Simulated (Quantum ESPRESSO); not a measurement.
The system is HgF2.

```
Hg F
1.0
     0.00000    2.77000    2.77000
     2.77000    0.00000    2.77000
     2.77000    2.77000    0.00000
Hg F
1 2
Direct
  0.06770 0.92822 0.99174
  0.18454 0.28452 0.26723
  0.74777 0.78726 0.74103
```

- Program: Quantum ESPRESSO 7.5
- Task: relaxation of the atoms
- Functional: PBEsol
- Dispersion: D3(BJ)
- Potentials or basis: PseudoDojo 0.4 SR PBEsol stringent
- Cutoff: 1197 eV
- Density cutoff: 4789 eV
- k mesh: 4 × 4 × 4
- Occupations: cold, width 0.136 eV
- Spin: no spin polarisation

At the start: volume 14.17 Å³/atom.

Task: How do energy, volume and symmetry change on relaxing?

Result: Over 14 steps the energy falls by 117.4 meV/atom; space group Fm-3m (No. 225, to 0.05 Å).

Step by step:
| step | energy change (eV) | largest force (eV/Å) |
| --- | --- | --- |
| 1 | 0.0000 | 1.9041 |
| 2 | -0.1053 | 1.3325 |
| 3 | -0.1812 | 0.9367 |
| 4 | -0.2536 | 0.5572 |
| 5 | -0.3072 | 0.4732 |
| 6 | -0.3210 | 0.4299 |
| 7 | -0.3287 | 0.3554 |
| 8 | -0.3379 | 0.2521 |
| 9 | -0.3486 | 0.1132 |
| 10 | -0.3513 | 0.0675 |
| 11 | -0.3515 | 0.0601 |
| 12 | -0.3518 | 0.0470 |
| 13 | -0.3520 | 0.0255 |
| 14 | -0.3522 | 0.0068 |

Final structure:
```yaml
crystal:
  lattice:
    - [0.00000, 2.77000, 2.77000]
    - [2.77000, 0.00000, 2.77000]
    - [2.77000, 2.77000, 0.00000]
  atoms:
    - { symbol: Hg, position: [0.00019, 0.99968, 0.00012] }
    - { symbol: F, position: [0.24999, 0.24993, 0.25019] }
    - { symbol: F, position: [0.74982, 0.75039, 0.74969] }
```

Caveat: the k mesh is coarse (spacing up to 0.49 Å⁻¹), so the values aren't converged; this smearing can shift energies of a crystal with a gap.

The PBEsol+D3(BJ) relaxation behind this (3 atoms in its input) took 5.6 min of wall time on one thread of AMD EPYC 9R14 (Zen 4). The command was `OMP_NUM_THREADS=1 pw.x -in pw.in > pw.out`. The host was shared with other jobs, which can slow a run.
